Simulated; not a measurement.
Write the native input for the program that does the following.

```yaml
Task: band structure
Functional: LDA
Potentials_or_basis: built-in PAW
Cutoff: "420 eV (not typed: the program's choice for these potentials)"
k_mesh: 10 × 10 × 8
Occupations: fermi-dirac, width 0.05 eV
Spin: no spin polarisation
Hubbard_terms: Ti d U = 8 eV
Path: "[[\"G\", \"M\", \"K\", \"G\", \"A\", \"L\", \"H\", \"A\"], [\"L\", \"M\"], [\"K\", \"H\"]]"
Points_for_each_segment_of_the_path: 14
Hubbard_projectors: ortho-atomic (the default)
Double_counting: fll (the default)
```

Crystal: TiO.

```xyz
2
Lattice="3.0310 0.0000 0.0000 -1.5155 2.6249 0.0000 0.0000 0.0000 3.2377" Properties=species:S:1:pos:R:3 pbc="T T T"
Ti    1.5155    0.8750    0.0000
O     0.0000    0.0000    1.6188
```

The input as run:

input.yaml

```yaml
crystal:
  lattice:
    - [3.031, 0.0, 0.0]
    - [-1.5155, 2.6249229989, 0.0]
    - [0.0, 0.0, 3.2377]
  atoms:
    - { symbol: Ti, position: [0.6666666667, 0.3333333333, 0.0] }
    - { symbol: O, position: [0.0, 0.0, 0.5] }
hamiltonian:
  xc: lda
  pseudopotentials: { kind: paw }
  hubbard: { sites: [{ species: Ti, l: d, u_eff: 8.0 }] }
kpoints:
  mp_grid: { grid: [10, 10, 8] }
  band_path:
    path:
      - [[0.0, 0.0, 0.0], [0.5, 0.0, 0.0], [0.3333333333, 0.3333333333, 0.0], [0.0, 0.0, 0.0], [0.0, 0.0, 0.5], [0.5, 0.0, 0.5], [0.3333333333, 0.3333333333, 0.5], [0.0, 0.0, 0.5]]
      - [[0.5, 0.0, 0.5], [0.5, 0.0, 0.0]]
      - [[0.3333333333, 0.3333333333, 0.0], [0.3333333333, 0.3333333333, 0.5]]
    npoints: 14
scf:
  occupations: { method: fermi_dirac, width: 0.05 }
  n_extra_bands: 6
output:
  forces: true
  stress: true
  eigenvalues: true
  fatbands: false
```

Potentials or basis: built-in PAW.

Command:

```sh
$ dft run input.yaml --threads 2 --pin off --max-ram 5632MiB --backend cpu --events-out ev --progress --plain --runs-dir out
```

It gave:

* Pressure: -16.2 GPa
* Band gap on the k mesh: 1.16 eV, indirect (least direct gap 2.55 eV)
* Band gap along the path: 1.06 eV, indirect (least direct gap 2.52 eV)

Caveat: the k mesh misses the band edges, so the gap on the mesh is wider than the one along the path; the pressure holds a Pulay correction of +0.7 GPa for the finite cutoff; the PAW data sets come from PBE, with cores solved anew for the run's functional, which leaves a small shift of forces and pressure.

Wall time 8.8 s on 2 threads of Arm Neoverse V2 (shared host), peak memory 0.35 GiB.
